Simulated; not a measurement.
# La3In: response to strain, part 2 of 2

La3In is deformed so: zz strain of +1 %. What stress and forces result, by LAPW, PAW and all-electron datasets made for the crystal?

DFT PBEsol; a database cell (COD). «Crystal datasets» are all-electron PAW datasets made for this crystal. Earlier steps stand in the parts before.

## (5) All-electron PAW on datasets made for the crystal

input.yaml

```yaml
crystal:
  lattice:
    - [5.0854, 0.0, 0.0]
    - [0.0, 5.0854, 0.0]
    - [0.0, 0.0, 5.136254]
  atoms:
    - { symbol: La, position: [0.0, 0.5, 0.5] }
    - { symbol: La, position: [0.5, 0.0, 0.5] }
    - { symbol: La, position: [0.5, 0.5, 0.0] }
    - { symbol: In, position: [0.0, 0.0, 0.0] }
kpoints:
  mp_grid: { grid: [7, 7, 7] }
scf:
  occupations: { method: fermi_dirac, width: 0.05 }
hamiltonian:
  xc: pbesol
  pseudopotentials: { kind: all_electron, datasets: crystal }
output:
  forces: true
  stress: true
  eigenvalues: true
  efg: { contact_densities: true }
```

Started as:

```bash
> dft run input.yaml --threads 1 --pin off --max-ram 4096MiB --backend cpu --events-out ev --progress --plain --runs-dir out
```

Output:

```text
hamiltonian.pseudopotentials.datasets: crystal makes datasets for this crystal and solves the spheres of its atoms anew in each pass: cutoff 260.0 eV, the density's 1040.0 eV; for an error of 0.50 meV an atom under PBE, 2.0 meV for the cell; an energy difference from a run of another recipe may be off by several times the error for the cell, under r2SCAN by more, where some 0.1 meV an atom stays at smaller errors; In in spheres of 1.376 Å, 13 of its electrons in bands; La in spheres of 1.376 Å, 11 of its electrons in bands
band count auto-derived: 61 (N_el = 46.0; filled up to band 23; 28 by the electrons, moments and atoms)
In, La: output.efg is read without spin–orbit coupling, which moves field gradients at and beside such atoms by some per cent and up to a factor of two; PAW files take it under magnetization.noncollinear and magnetization.spin_orbit
Engine: dft
Pseudopotentials: kind: all_electron
Pseudopotential: La, paw, valence charge 11, recommended cutoff 260 eV (normal), Koelling and Harmon's equation, gaussian nucleus
Pseudopotential: In, paw, valence charge 13, recommended cutoff 260 eV (normal), Koelling and Harmon's equation, gaussian nucleus
Functional definition: PBEsol
  exchange = pbesol_x
  correlation = pbesol_c
Crystal: 4 atoms, lattice volume = 132.830 Å³
Basis set: ecut = 260 eV, 1277 PW (Γ), exchange–correlation on 54×54×60 points (8 copies of the dense FFT grid, shifted against one another)
Bands: 61, of which v1, the nominal top of the filled ones, is band 23 counted from 1 (22 counted from 0)
Symmetry: 16 space group operations
Space group: P4/mmm (ITA 123), of the structure as read, at distance tolerance 5.1e-5 Å
k-points: 40 of 343
Non-local potential: La, projectors of the file, l = 0: 2, l = 1: 2, l = 2: 1, l = 3: 2
Non-local potential: In, projectors of the file, l = 0: 1, l = 1: 1, l = 2: 2
PAW form: soft (Blöchl's): semilocal exchange-correlation on the pseudo side does not see the compensation charge
PAW one-centre angular grid: La, 590 points (default); XC on its mesh's 1849 points in the sphere
PAW one-centre angular grid: In, 590 points (default); XC on its mesh's 1869 points in the sphere
Initial density: superposition of atomic densities (neutral atoms: chi_scale 0, normalization atom)
Initial wavefunctions: pseudopotential atomic-orbital guess
Functional: x = pbesol(κ = 0.804, μ = 0.12345679012345678), c = pbesol(β = 0.046)
iter 1 solved again at ethr=1.79e-3 eV; its pass at ethr=1.00e-1 eV (dr2=8.23e-1 eV) is discarded
SCF iter   1: F=—  HF=-853033.261815 eV  |F-HF|=—  |Δ(HF+E_count)|=         —  Δρ=1.56e-2  dr2=8.44e-1  ethr=1.79e-3  ⟨swp⟩=3.0  Hψ=14366  notcnv=0
preconditioner: auto → Kerker (q_TF=auto, 2.286 Å⁻¹)  [metal: Δε(μ)=0.007 eV  Ē_g=14.066 eV  σ=0.050 eV  W_gap=0.03  n_scr=26 (ndim 8)  ℏωp=20.4 eV  f_vac=0.000  D(μ)=6.33/eV (n_scr^D=56)]
SCF iter   2: F=—  HF=-853033.104309 eV  |F-HF|=—  |Δ(HF+E_count)|=   1.58e-1  Δρ=9.38e-3  dr2=2.72e-1  ethr=1.79e-3  ⟨swp⟩=2.2  Hψ=4729  notcnv=0
iter 3 solved again at ethr=4.76e-5 eV; its pass at ethr=5.90e-4 eV (dr2=2.19e-2 eV) is discarded
SCF iter   3: F=—  HF=-853033.029209 eV  |F-HF|=—  |Δ(HF+E_count)|=   7.51e-2  Δρ=2.88e-3  dr2=2.20e-2  ethr=4.76e-5  ⟨swp⟩=2.5  Hψ=9666  notcnv=0  defer=10
SCF iter   4: F=—  HF=-853033.022805 eV  |F-HF|=—  |Δ(HF+E_count)|=   6.40e-3  Δρ=1.08e-3  dr2=2.57e-3  ethr=4.76e-5  ⟨swp⟩=3.3  Hψ=3692  notcnv=0  defer=11
SCF iter   5: F=—  HF=-853033.023156 eV  |F-HF|=—  |Δ(HF+E_count)|=   3.51e-4  Δρ=2.66e-4  dr2=1.68e-4  ethr=5.59e-6  ⟨swp⟩=3.2  Hψ=5322  notcnv=0  defer=9
SCF iter   6: F=—  HF=-853033.023102 eV  |F-HF|=—  |Δ(HF+E_count)|=   5.43e-5  Δρ=1.17e-4  dr2=2.33e-5  ethr=3.64e-7  ⟨swp⟩=3.2  Hψ=3854  notcnv=0  defer=7
SCF iter   7: F=—  HF=-853033.023100 eV  |F-HF|=—  |Δ(HF+E_count)|=   1.48e-6  Δρ=3.14e-5  dr2=2.04e-6  ethr=5.06e-8  ⟨swp⟩=3.1  Hψ=3688  notcnv=0  defer=5
SCF iter   8: F=—  HF=-853033.023100 eV  |F-HF|=—  |Δ(HF+E_count)|=   3.22e-7  Δρ=1.32e-5  dr2=3.56e-7  ethr=4.43e-9  ⟨swp⟩=3.4  Hψ=3687  notcnv=0  defer=5
SCF iter   9: F=-853033.023100 eV  HF=-853033.023100 eV  |F-HF|=8.03e-9  |Δ(HF+E_count)|=   4.02e-8  Δρ=3.43e-6  dr2=2.02e-8  ethr=7.73e-10  ⟨swp⟩=3.1  Hψ=3589  notcnv=0  defer=5
SCF 1 converged in 9 iterations: F = -853033.023100 eV  dr2 = 2.02e-8
  Residual-converged pass: ⟨swp⟩=4.2  Hψ=5082  notcnv=0  max |occ|·‖R‖ = 6.6e-6 eV (tolerance 6.7e-6 eV)  dr2=1.95e-8  dr2_onsite=1.04e-8  max |Δocc| = 1.1e-8
SCF converged after 9 iterations
Free energy (F): -853033.023100 eV
Harris-Foulkes:  -853033.023100 eV  (|F-HF|=8.03e-9)
Internal energy: -853032.975050 eV  (E = F + TS)
E sigma→0 (E₀):  -853032.999075 eV
Entropy (-TS):   -0.048050 eV (-12.013 meV/atom)
Past the cutoff: the bands carry plane waves up to 1.75 times it, of which those up to 1.5 times it add -0.000184 eV an atom, each by itself; the spheres take 0.000204 eV an atom off the energy for waves past 1.75 times it
By the cutoff:   a pressure is off by up to 0.005 GPa (1.2 times the spheres' own share and the shells' term, over an atom's volume, and 0.004 GPa: a bound that held against runs at twice the plane waves)
Past the cutoffs: a stress includes 0.0004 GPa for waves and charges beyond them, in addition to the slope of what the spheres take
In the spheres:  the bands' charges fall short by 3.6e-6 e at most (sound up to 1e-3)
Fermi energy:    14.219098 eV
--- Per-component energies (eV) ---
  The terms above E_closure are by the made datasets' own strengths, without shells solved beside the bands.
--- Forces (eV/Å), atoms counted from 1 ---
  atom   1  La     0.00000000     0.00000000     0.00000000
  atom   2  La    -0.00000000     0.00000000     0.00000000
  atom   3  La     0.00000000     0.00000000     0.00000000
  atom   4  In     0.00000000     0.00000000     0.00000000
  max |Σ_I F_I| component: 1.89e-29 eV/Å
--- Stress (GPa, compression-positive) ---
       -2.864273       0.000000       0.000000
        0.000000      -2.864273       0.000000
        0.000000       0.000000      -3.128434
  P = ⅓ Tr σ = -2.9523 GPa (-29.523 kbar)
--- PAW observables at the nuclei: V_zz in 10²¹ V/m², potentials from the cell's mean, atoms counted from 1 ---
  atom   1  La V_zz =   +12.147814   η = 0.0390   by run symmetry: allowed
            electrostatic potential = -9874.258367 V   contact ρ = 2243605.054932 e/Å³
  atom   2  La V_zz =   +12.147814   η = 0.0390   by run symmetry: allowed
            electrostatic potential = -9874.258367 V   contact ρ = 2243605.054938 e/Å³
  atom   3  La V_zz =   +13.079493   η = 0.0000   by run symmetry: allowed
            electrostatic potential = -9874.259198 V   contact ρ = 2243605.086473 e/Å³
  atom   4  In V_zz =    +0.370479   η = 0.0000   by run symmetry: allowed
            electrostatic potential = -7939.770929 V   contact ρ = 1131309.950935 e/Å³
--- Band table (eV; the first three rows and the last of 40) ---
  k-point 0: bands = ["-18.6299", "-18.3344", "-18.3291", "-2.8350", "-2.8314", "-2.8314", "-2.0139", "-2.0139", "-2.0090", "-1.5947", "-1.5903", "-1.5903", "0.5411", "0.5423", "0.5423", "0.5516", "0.5528", "8.4107", "11.6212", "13.3268", "13.3642", "13.3894", "13.3894", "13.3992", "14.9822", "15.0213", "15.0213", "15.6211", "15.9624", "15.9824", "15.9824", "16.0261", "16.0261", "16.0324", "16.2058", "16.2058", "16.2083", "16.3609", "16.3612", "16.3612", "16.4293", "16.4379", "16.4827", "16.4849", "16.4849", "17.0299", "17.0772", "17.0772", "17.2573", "17.2941", "17.2941", "17.8686", "19.2348", "19.3630", "20.8115"]
  k-point 1: bands = ["-18.6175", "-18.3474", "-18.3289", "-2.8014", "-2.8014", "-2.7865", "-2.0302", "-2.0302", "-2.0195", "-1.6723", "-1.6155", "-1.6155", "0.5412", "0.5483", "0.5483", "0.5534", "0.5576", "8.5574", "11.8028", "13.1250", "13.4431", "13.4509", "13.4509", "13.5515", "14.8696", "14.9668", "14.9668", "15.5667", "15.8993", "15.9827", "15.9827", "16.0248", "16.0248", "16.0253", "16.1842", "16.1942", "16.1942", "16.3566", "16.3611", "16.3611", "16.4199", "16.4376", "16.4425", "16.4425", "16.4788", "16.8097", "16.8097", "16.8309", "17.1978", "17.9055", "17.9055", "18.4431", "18.9321", "19.3565", "20.3583"]
  k-point 2: bands = ["-18.5840", "-18.3821", "-18.3284", "-2.7236", "-2.7236", "-2.6452", "-2.0794", "-2.0794", "-2.0428", "-1.8774", "-1.6699", "-1.6699", "0.5414", "0.5576", "0.5615", "0.5615", "0.5683", "8.9424", "12.2291", "12.5626", "13.5344", "13.5344", "13.5535", "14.0640", "14.9638", "15.0068", "15.0068", "15.4224", "15.6890", "15.9377", "15.9377", "15.9783", "16.0457", "16.0457", "16.0946", "16.1717", "16.1717", "16.3350", "16.3552", "16.3552", "16.3686", "16.3686", "16.3989", "16.4368", "16.4998", "16.7413", "16.7631", "16.7631", "17.0863", "18.1509", "18.3830", "18.3830", "18.7962", "18.9914", "19.6920"]
  k-point 39: bands = ["-18.4396", "-18.4253", "-18.4235", "-3.2385", "-2.7188", "-2.6916", "-2.6858", "-1.6984", "-1.6744", "-1.6150", "-1.6132", "-1.5992", "0.5454", "0.5464", "0.5467", "0.5658", "0.5681", "9.0113", "12.9530", "13.2208", "13.2440", "14.1878", "14.3790", "14.3833", "15.3678", "15.3855", "15.4075", "15.6655", "15.6895", "15.8445", "15.8755", "15.9321", "15.9395", "16.0531", "16.0699", "16.0723", "16.3387", "16.3394", "16.3645", "16.4179", "16.4218", "16.4698", "16.4931", "16.5006", "16.5051", "16.5283", "16.5329", "16.6791", "16.9202", "17.1141", "17.1217", "17.7635", "18.0748", "18.1816", "18.2042"]
```

It took 26 s on 1 thread of Intel Xeon 6975P-C (Granite Rapids), shared host; peak memory 0.97 GiB.

Read from it: pressure -2.95 GPa; no gap; Vzz La1 12.15 (η = 0.04), La3 13.08 (η = 0.00), In4 0.37 (η = 0.00) (10²¹ V/m²).

## (6) Side by side

Stress (GPa, compression positive):

```
          method     xx     yy     zz    yz    xz    xy
            LAPW  -2.86  -2.86  -3.13  0.00  0.00  0.00
             PAW  -2.89  -2.89  -3.16  0.00  0.00  0.00
crystal datasets  -2.86  -2.86  -3.13  0.00  0.00  0.00
```

| method | pressure (GPa) | Vzz La1 (10²¹ V/m²) | Vzz La3 (10²¹ V/m²) | Vzz In4 (10²¹ V/m²) | SCF cycles, by the record's count |
| --- | --- | --- | --- | --- | --- |
| LAPW | -2.95 | – | – | – | 11 |
| PAW | -2.98 | 12.13 | 13.05 | 0.37 | 7 |
| crystal datasets | -2.95 | 12.15 | 13.08 | 0.37 | 9 |

## (7) Summary of results

This closing draws on all 2 parts.

```
                                 quantity                                              value
                                 pressure  LAPW -2.95, PAW -2.98, crystal datasets -2.95 GPa
largest shear or deviatoric stress (LAPW)                                           0.18 GPa
```

**Reading.** The largest part of the stress beyond the pressure is 0.18 GPa in size, in the zz component; the atoms are carried along and not relaxed. No run of the undeformed cell stands beside it, so pressure and stress hold what the given cell had before the change, as far as its symmetry allows. PAW: stress within 0.03 GPa of LAPW. Crystal datasets: stress within 0.01 GPa of LAPW. Spin-orbit coupling is left out, though the cell holds La; in elements this heavy it can shift bands and gaps by tenths of an eV.
